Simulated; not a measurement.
# S on a C(110) slab cut from the Fd-3m phase: a line through a two-coordinate scan

Aim: follow the energy of S on a C(110) slab cut from the Fd-3m phase (20 atoms of substrate and one adsorbate in a 2 × 1 cell) along one coordinate, position of S21 along the second surface vector, from above C17, with the other held at position of S21 along the first surface vector, from above C17 = 0.333.

Method: DFT PBE, scalar-relativistic, plane waves, PAW.

3 further runs of the same task are left out: 3 set aside as unsound or not needed.

## Step 1: The structure to begin with

Symmetry: P1, No. 1, triclinic system. Conventional cell: a = 3.572 Å, b = 5.051 Å, c = 20.379 Å, α = 90.00°, β = 90.00°, γ = 90.00°. C (site symmetry 1) has 3 C at 1.55 Å as nearest neighbours. C (site symmetry 1) is surrounded by 4 C at 1.55 Å. Only part of the 21 independent sites is listed.

Structure file:

```cif
data_structure
_symmetry_space_group_name_H-M 'P 1'
_symmetry_Int_Tables_number 1
_cell_length_a 5.0509
_cell_length_b 3.5715
_cell_length_c 20.3790
_cell_angle_alpha 90.000
_cell_angle_beta 90.000
_cell_angle_gamma 90.000
_cell_volume 367.63
loop_
_atom_site_label
_atom_site_type_symbol
_atom_site_fract_x
_atom_site_fract_y
_atom_site_fract_z
_atom_site_occupancy
C1 C 0.25000 0.00000 0.19628 1
C2 C 0.75000 0.00000 0.19628 1
C3 C 0.00000 0.25000 0.19628 1
C4 C 0.50000 0.25000 0.19628 1
C5 C 0.00000 0.50000 0.25824 1
C6 C 0.50000 0.50000 0.25824 1
C7 C 0.25000 0.75000 0.25824 1
C8 C 0.75000 0.75000 0.25824 1
C9 C 0.25000 0.00246 0.31991 1
C10 C 0.75000 0.00246 0.31991 1
C11 C 0.00000 0.24754 0.31991 1
C12 C 0.50000 0.24754 0.31991 1
C13 C 0.00000 0.50971 0.38360 1
C14 C 0.50000 0.50971 0.38360 1
C15 C 0.25000 0.74029 0.38360 1
C16 C 0.75000 0.74029 0.38360 1
C17 C 0.25000 0.02949 0.43569 1
C18 C 0.75000 0.02949 0.43569 1
C19 C 0.00000 0.22051 0.43569 1
C20 C 0.50000 0.22051 0.43569 1
S1 S 0.41667 0.02949 0.51604 1
```

This is the geometry of the first run shown, built on a cell relaxed beforehand with the same method.

## Step 2: Plan of the line

Atoms count from 1 in the order of the input.

S is moved over the surface cell; relaxed at each place: the height of the adsorbate's atoms; substrate rigid; the origin of the map has the adsorbate above C17.

- position of S21 along the first surface vector, from above C17: 6 values from 0.000 to 0.833, periodic
- position of S21 along the second surface vector, from above C17: 6 values from 0.000 to 0.833, periodic

Relaxed at each point: the height of the adsorbate's atoms; substrate rigid. Points are written as (first, second).

The two vectors of the plane (Å): (2.526, 0.000, 0.000); (0.000, 3.571, 0.000).

## Step 3: Grid point (2/6, 0/6) of the map's two axes

The input, input.yaml:

```yaml
crystal:
  lattice:
    - [5.0509324483, 0.0, 0.0]
    - [0.0, 3.5715485855, 0.0]
    - [0.0, 0.0, 20.3790412018]
  atoms:
    - { symbol: C, position: [0.25, 0.0, 0.196280088] }
    - { symbol: C, position: [0.75, 0.0, 0.196280088] }
    - { symbol: C, position: [0.0, 0.25, 0.196280088] }
    - { symbol: C, position: [0.5, 0.25, 0.196280088] }
    - { symbol: C, position: [0.0, 0.5, 0.2582424296] }
    - { symbol: C, position: [0.5, 0.5, 0.2582424296] }
    - { symbol: C, position: [0.25, 0.75, 0.2582424296] }
    - { symbol: C, position: [0.75, 0.75, 0.2582424296] }
    - { symbol: C, position: [0.25, 0.0024640191, 0.3199149149] }
    - { symbol: C, position: [0.75, 0.0024640191, 0.3199149149] }
    - { symbol: C, position: [0.0, 0.2475359809, 0.3199149149] }
    - { symbol: C, position: [0.5, 0.2475359809, 0.3199149149] }
    - { symbol: C, position: [0.0, 0.5097084318, 0.3835991958] }
    - { symbol: C, position: [0.5, 0.5097084318, 0.3835991958] }
    - { symbol: C, position: [0.25, 0.7402915682, 0.3835991958] }
    - { symbol: C, position: [0.75, 0.7402915682, 0.3835991958] }
    - { symbol: C, position: [0.25, 0.0294931921, 0.4356947471] }
    - { symbol: C, position: [0.75, 0.0294931921, 0.4356947471] }
    - { symbol: C, position: [0.0, 0.2205068079, 0.4356947471] }
    - { symbol: C, position: [0.5, 0.2205068079, 0.4356947471] }
    - { symbol: S, position: [0.4166666667, 0.0294931921, 0.5160383247], spin: 2.0 }
basis:
  ecutwfc: 420
kpoints:
  mp_grid: { grid: [5, 8, 1] }
hamiltonian:
  xc: pbe
  pseudopotentials: { kind: paw, paw: { folder: soft_1 } }
scf:
  occupations: { method: gaussian, width: 0.05 }
output:
  forces: true
  eigenvalues: true
  populations: true
magnetization:
  spin_polarized: true
relax:
  adjacent_minimum: "off"
  f_tol: 0.025
  max_steps: 16
  constraints:
    - { sites: [0, 1, 2, 3, 4, 5, 6, 7, 8, 9, 10, 11, 12, 13, 14, 15, 16, 17, 18, 19] }
    - { sites: [20], fix: xy }
efield:
  axis: 3
  dipole_correction: true
  ramp_width: 0.04
```

On the command line:

```sh
$ dft run input.yaml --threads 2 --pin off --max-ram 6144MiB --backend cpu --events-out ev --progress --plain --runs-dir out
```

What it wrote, cut to the lines that bear on the results:

```text
Warning: RAYON_NUM_THREADS=2 ignored (pool sized by the plan → 2); use --threads N
[...]
Pseudopotentials: kind: paw
Pseudopotential: C, paw, valence charge 4, recommended cutoff 420 eV (normal), <dir>
Pseudopotential: S, paw, valence charge 6, recommended cutoff 420 eV (normal), <dir>
Functional definition: PBE
[...]
Crystal: 21 atoms, lattice volume = 367.631 Å³
Basis set: ecut = 420 eV, 7175 PW (Γ), exchange–correlation on 72×48×288 points (8 copies of the dense FFT grid, shifted against one another)
Bands: 65, of which v1, the nominal top of the filled ones, is band 43 counted from 1 (42 counted from 0)
Symmetry: 1 space group operations
k-points: 21 of 40 (time reversal used)
[...]
Starting moments: Σ|m| = 2 μB on 1 of 21 sites
[...]
--- Löwdin populations: 21 sites ---
  site symbol       q [e]    m [muB]
     0      C      3.9850     0.6876
     1      C      3.9830     0.6915
     2      C      3.9873    -0.6822
     3      C      3.9834    -0.6895
     4      C      3.9623     0.0695
     5      C      3.9625     0.0704
     6      C      3.9627    -0.0693
     7      C      3.9611    -0.0699
     8      C      3.9908     0.0314
     9      C      3.9923     0.0264
    10      C      3.9968    -0.0264
    11      C      3.9865    -0.0305
    12      C      3.9612    -0.0045
    13      C      3.9759     0.0001
    14      C      3.9702     0.0010
    15      C      3.9582     0.0059
    16      C      3.9825     0.0005
    17      C      3.9874    -0.0676
    18      C      4.0964     0.0696
    19      C      3.9912     0.0005
    20      S      5.7821    -0.0144
  spilling = 0.006292 (of n_electrons = 86.000000)
```

Wall time 4.2 min (2 threads of Intel Xeon 6975P-C (Granite Rapids), shared host); peak memory 1.2 GiB.

Step by step:

| step | energy from step 1 (eV/cell) | largest force component (eV/Å) |
| --- | --- | --- |
| 1 | 0.0000 | 1.1657 |
| 2 | -0.0171 | 0.7992 |
| 3 | -0.0338 | 0.0678 |
| 4 | -0.0339 | 0.0003 |

Step 1 is the start.

The cell repeats along c, and a dipole correction in the vacuum removes the field between the copies.

Atoms 1, 2, 3, 4, 5, 6, 7, 8, 9, 10, 11, 12, 13, 14, 15, 16, 17, 18, 19, 20, counted from 1, stay fixed.

From the log: gap on the mesh 0.31 eV (a mesh can miss band crossings, so it may be none); dipole along +c 0.093 e·Å per cell.

## Step 4: The run at (2/6, 1/6) of the map's two axes

Edit input.yaml of step 3 so:

```diff
@@ -26,3 +26,3 @@
     - { symbol: C, position: [0.5, 0.2205068079, 0.4356947471] }
-    - { symbol: S, position: [0.4166666667, 0.0294931921, 0.5160383247], spin: 2.0 }
+    - { symbol: S, position: [0.4166666667, 0.1961598587, 0.5249032375], spin: 2.0 }
 basis:
```

On the command line:

```sh
$ dft run input.yaml --threads 2 --pin off --max-ram 6144MiB --backend cpu --events-out ev --progress --plain --runs-dir out
```

What it wrote, cut to the lines that bear on the results:

```text
[...]
relax step   5: F+E_penalty+E_count = -5904.97741489 eV  Δ(F+E_penalty+E_count) = -1.677e-5 eV  max|allowed force component| = 6.469e-4 eV/Å  Δτ_max = 0.0014 Å  (7 SCF iters, accepted)
SCF converged after 7 iterations
[...]
     8      C      3.9872     0.0295
     9      C      3.9930     0.0180
    10      C      3.9950    -0.0190
    11      C      3.9909    -0.0301
    12      C      3.9603    -0.0145
    13      C      3.9760    -0.0041
    14      C      3.9698     0.0015
    15      C      3.9595     0.0152
    16      C      3.9557    -0.0070
    17      C      4.0121    -0.1848
    18      C      4.0325     0.1776
    19      C      4.0189     0.0043
    20      S      5.8258     0.0171
  spilling = 0.006244 (of n_electrons = 86.000000)
```

It took 2.8 min on 2 threads of Intel Xeon 6975P-C (Granite Rapids), shared host; peak memory 1.2 GiB.

Over 5 steps the energy fell by 0.036 eV, and no atom moved more than 0.07 Å.

This gives gap on the mesh 0.38 eV (a mesh can miss band crossings, so it may be none); dipole along +c 0.066 e·Å per cell.

## Step 5: Grid point (2/6, 2/6) of the map's two axes

Edit input.yaml of step 4 so:

```diff
@@ -26,3 +26,3 @@
     - { symbol: C, position: [0.5, 0.2205068079, 0.4356947471] }
-    - { symbol: S, position: [0.4166666667, 0.1961598587, 0.5249032375], spin: 2.0 }
+    - { symbol: S, position: [0.4166666667, 0.3628265254, 0.5320281648], spin: 2.0 }
 basis:
```

On the command line:

```sh
$ dft run input.yaml --threads 2 --pin off --max-ram 6144MiB --backend cpu --events-out ev --progress --plain --runs-dir out
```

What it wrote:

```text
Warning: RAYON_NUM_THREADS=2 ignored (pool sized by the plan → 2); use --threads N
Engine: dft, x86_64-unknown-linux-gnu
Pseudopotentials: kind: paw
Pseudopotential: C, paw, valence charge 4, recommended cutoff 420 eV (normal), <dir>
Pseudopotential: S, paw, valence charge 6, recommended cutoff 420 eV (normal), <dir>
Functional definition: PBE
  parameter kappa = 0.804
  parameter beta = 0.06672455060314922
  exchange = pbe_x(kappa = kappa, mu = beta*pi^2/3)
  correlation = pbe_c(beta = beta)
Crystal: 21 atoms, lattice volume = 367.631 Å³
Basis set: ecut = 420 eV, 7175 PW (Γ), exchange–correlation on 72×48×288 points (8 copies of the dense FFT grid, shifted against one another)
Bands: 65, of which v1, the nominal top of the filled ones, is band 43 counted from 1 (42 counted from 0)
Symmetry: 1 space group operations
k-points: 21 of 40 (time reversal used)
Non-local potential: C, projectors of the file, l = 0: 2, l = 1: 2, l = 2: 1
Non-local potential: S, projectors of the file, l = 0: 2, l = 1: 2, l = 2: 1
PAW form: soft (Blöchl's): semilocal exchange-correlation on the pseudo side does not see the compensation charge
PAW one-centre angular grid: C, 110 points (default); XC on 64 Gauss nodes
PAW one-centre angular grid: S, 110 points (default); XC on 64 Gauss nodes
Initial density: superposition of atomic densities (neutral atoms: chi_scale 0, normalization atom)
Starting moments: Σ|m| = 2 μB on 1 of 21 sites
Initial wavefunctions: pseudopotential atomic-orbital guess
Functional: x = pbe(κ = 0.804, μ = 0.2195149727645171), c = pbe(β = 0.06672455060314922)
SCF iter   1: F=—  HF=-5911.685894 eV  |F-HF|=—  |Δ(HF+E_count)|=         —  Δρ=4.57e-2 (↑4.57e-2 ↓4.06e-2)  dr2=6.70e1  dr2_m=2.77e-1  M=0.743 μB ∫|m|=1.173 μB  β_m=0.30  ethr=3.10e-3  p=0.000 e·Å  D=1.47e-7 V/Å  ΔV_dip=-0.00 eV  dr2_dipole=2.10e1  V_vac-E_F(+/−)=7.81/7.81 eV  ⟨swp⟩=8.0  Hψ=15357  notcnv=0  defer=330
efield: sawtooth ramp at fractional position 0.8442 (placed from the atoms, in the widest stretch of the axis that holds none; the zero of the levels goes with the place), width 0.0400; the density the first Hamiltonian is built on has a dipole p = 0.000 e·Å; the dipole correction subtracts the counter field D = 1.47e-7 V/Å, which shifts the + side's vacuum level by -0.00 eV against the − side's; the planar-averaged density in the ramp window peaks in size at 2.7e-7 e/Å³
preconditioner: auto → LDOS  [metal: Δε(μ)=0.031 eV  Ē_g=15.424 eV  σ=0.050 eV  W_gap=0.33  n_scr=48 (ndim 8)  ℏωp=18.0 eV  f_vac=0.534  D(μ)=6.14/eV (n_scr^D=24)]
spin=Collinear: LDOS preconditioning applied to the charge; magnetization (m = ρ↑ − ρ↓) channel mixes plain (no charge-response kernel on spin).
SCF iter   2: F=—  HF=-5907.225425 eV  |F-HF|=—  |Δ(HF+E_count)|=    4.46e0  Δρ=3.05e-2 (↑3.05e-2 ↓2.74e-2)  dr2=3.65e1  dr2_m=1.12e-1  M=0.830 μB ∫|m|=1.290 μB  β_m=0.30  ethr=3.10e-3  p=0.017 e·Å  D=8.40e-3 V/Å  ΔV_dip=-0.17 eV  dr2_dipole=1.26e1  V_vac-E_F(+/−)=7.17/7.34 eV  ⟨swp⟩=3.4  Hψ=5170  notcnv=0  defer=697  κ⁻¹=1.0e0(r=1)
SCF iter   3: F=—  HF=-5904.101250 eV  |F-HF|=—  |Δ(HF+E_count)|=    3.12e0  Δρ=1.15e-2 (↑1.15e-2 ↓1.08e-2)  dr2=1.44e0  dr2_m=8.79e-2  M=0.686 μB ∫|m|=1.009 μB  β_m=0.30  ethr=3.10e-3  p=0.065 e·Å  D=3.19e-2 V/Å  ΔV_dip=-0.65 eV  dr2_dipole=1.04e-1  V_vac-E_F(+/−)=5.50/6.15 eV  ⟨swp⟩=4.7  Hψ=5059  notcnv=0  defer=698  κ⁻¹=4.7e-3(r=2)
SCF iter   4: F=—  HF=-5903.865678 eV  |F-HF|=—  |Δ(HF+E_count)|=   2.36e-1  Δρ=6.11e-3 (↑6.11e-3 ↓4.40e-3)  dr2=3.43e-1  dr2_m=5.87e-2  M=0.610 μB ∫|m|=0.932 μB  β_m=0.30  ethr=1.68e-3  p=0.063 e·Å  D=3.10e-2 V/Å  ΔV_dip=-0.63 eV  dr2_dipole=8.34e-2  V_vac-E_F(+/−)=5.63/6.26 eV  ⟨swp⟩=4.3  Hψ=5018  notcnv=0  defer=700  κ⁻¹=9.4e-4(r=3)
SCF iter   5: F=—  HF=-5903.898097 eV  |F-HF|=—  |Δ(HF+E_count)|=   3.24e-2  Δρ=4.71e-3 (↑4.61e-3 ↓4.71e-3)  dr2=8.58e-2  dr2_m=5.86e-2  M=0.407 μB ∫|m|=0.782 μB  β_m=0.30  ethr=3.99e-4  p=0.065 e·Å  D=3.21e-2 V/Å  ΔV_dip=-0.65 eV  dr2_dipole=2.04e-2  V_vac-E_F(+/−)=5.54/6.19 eV  ⟨swp⟩=2.1  Hψ=2246  notcnv=0  defer=700  κ⁻¹=6.2e-4(r=4)
[... 63 lines left out ...]
  E_nonlocal   = 498.166115
  E_hartree    = 27275.670055
  E_xc         = -1031.241934
  E_vxc        = -1244.815257  (∫ρ·V_xc dr)
  E_paw        = -2606.511035  (= ΣΔE_a)
  E_vpaw       = -162.072855  (= ΣTr[D̂ρ^β])
  E_aug_tail   = 0.000400  (compensation charges beyond the density's cutoff)
  E_efield     = 0.000019  (sawtooth field / dipole correction)
  E_vefield    = -0.239160  (∫n·V_field dr)
  E_ewald      = 24277.352438
  E_smearing   = -0.001057  (= −TS)
  E_closure    = -0.000000  (closes the sum)
  Σ components = -5904.684179   (vs F -5904.684179, Δ=0.00e0)
--- Forces (eV/Å), atoms counted from 1 ---
  atom   1  C     -0.01426271     4.04239371     1.02596501
  atom   2  C     -0.06672083     4.00428009     1.00321959
  atom   3  C      0.04789876    -3.99156518     0.98497752
  atom   4  C      0.03735465    -4.05136923     0.98576892
  atom   5  C      0.01005078     0.91665249    -0.99040909
  atom   6  C     -0.00569605     0.84564548    -1.04649811
  atom   7  C      0.00057212    -1.01099999    -1.00084671
  atom   8  C     -0.00647594    -0.92538569    -1.03820563
  atom   9  C      0.00842151     0.09189067     0.14725196
  atom  10  C      0.04273605    -0.14215544    -0.11448131
  atom  11  C     -0.05397104     0.08067390     0.01536794
  atom  12  C      0.02148641     0.48658854     0.09032796
  atom  13  C      0.03617109    -0.06169937    -0.24371497
  atom  14  C      0.11409444    -0.72013066    -2.09983918
  atom  15  C     -0.06777539    -0.14807187    -0.16044785
  atom  16  C      0.07592951     0.30232634    -0.14259853
  atom  17  C     -0.51902126    -1.55939976    -0.13301351
  atom  18  C      2.45830593    -1.14365526     0.03704218
  atom  19  C     -1.36213415     0.05460916     0.39694499
  atom  20  C     -0.51036703     3.02914057     2.28414668
  atom  21  S     -0.24659594    -0.09976685    -0.00099957
  max |Σ_I F_I| component: 4.17e-5 eV/Å
--- Band table (eV; the first three rows and the last of 42) ---
[... 4 lines left out ...]
--- Relaxed structure (6 steps of the walk, 6 accepted, 0 SCFs on fresh bases) ---
  F+E_penalty+E_count = -5904.68417906 eV   max|allowed force component| = 9.996e-4 eV/Å
  atoms:
    - { symbol: C, position: [0.24999999999999997, 0.0, 0.19628008799999996] }
    - { symbol: C, position: [0.75, 0.0, 0.19628008799999996] }
    - { symbol: C, position: [0.0, 0.24999999999999994, 0.19628008799999996] }
    - { symbol: C, position: [0.49999999999999994, 0.24999999999999994, 0.19628008799999996] }
    - { symbol: C, position: [0.0, 0.4999999999999999, 0.25824242959999993] }
    - { symbol: C, position: [0.49999999999999994, 0.4999999999999999, 0.25824242959999993] }
    - { symbol: C, position: [0.24999999999999997, 0.7499999999999998, 0.25824242959999993] }
    - { symbol: C, position: [0.75, 0.7499999999999998, 0.25824242959999993] }
    - { symbol: C, position: [0.24999999999999997, 0.0024640190999999996, 0.31991491489999996] }
    - { symbol: C, position: [0.75, 0.0024640190999999996, 0.31991491489999996] }
    - { symbol: C, position: [0.0, 0.24753598089999995, 0.31991491489999996] }
    - { symbol: C, position: [0.49999999999999994, 0.24753598089999995, 0.31991491489999996] }
    - { symbol: C, position: [0.0, 0.5097084317999999, 0.38359919579999996] }
    - { symbol: C, position: [0.49999999999999994, 0.5097084317999999, 0.38359919579999996] }
    - { symbol: C, position: [0.24999999999999997, 0.7402915681999997, 0.38359919579999996] }
    - { symbol: C, position: [0.75, 0.7402915681999997, 0.38359919579999996] }
    - { symbol: C, position: [0.24999999999999997, 0.029493192099999996, 0.43569474709999995] }
    - { symbol: C, position: [0.75, 0.029493192099999996, 0.43569474709999995] }
    - { symbol: C, position: [0.0, 0.22050680789999993, 0.43569474709999995] }
    - { symbol: C, position: [0.49999999999999994, 0.22050680789999993, 0.43569474709999995] }
    - { symbol: S, position: [0.4166666667, 0.3628265253999999, 0.5203922720152209] }
--- Löwdin populations: 21 sites ---
  site symbol       q [e]    m [muB]
     0      C      3.9840     0.6799
     1      C      3.9875     0.6724
     2      C      3.9827    -0.6918
     3      C      3.9839    -0.6901
     4      C      3.9605     0.0700
     5      C      3.9627     0.0696
     6      C      3.9617    -0.0715
     7      C      3.9614    -0.0706
     8      C      3.9826     0.0257
     9      C      3.9923     0.0132
    10      C      3.9939    -0.0170
    11      C      3.9926    -0.0292
    12      C      3.9591    -0.0170
    13      C      3.9682    -0.0079
    14      C      3.9698     0.0007
    15      C      3.9608     0.0180
    16      C      3.9228    -0.0489
    17      C      4.0136    -0.2467
    18      C      3.9868     0.1872
    19      C      4.0146     0.0063
    20      S      5.9287     0.1486
  spilling = 0.006159 (of n_electrons = 86.000000)
```

Wall time 4.4 min (2 threads of Intel Xeon 6975P-C (Granite Rapids), shared host); peak memory 1.1 GiB.

The steps of the relaxation:

| step | E - E(step 1) (eV/cell) | largest force component (eV/Å) |
| --- | --- | --- |
| 1 | 0.0000 | 2.1661 |
| 2 | -0.2382 | 1.2887 |
| 3 | -0.2902 | 0.8548 |
| 4 | -0.3106 | 0.0443 |
| 5 | -0.3106 | 0.0427 |
| 6 | -0.3107 | 0.0010 |

Step 1 is the start.

Read from this run: work function 5.32 eV (top face), 5.23 eV (bottom face); dipole along +c -0.009 e·Å per cell.

(Continued in part 2 of 3.)
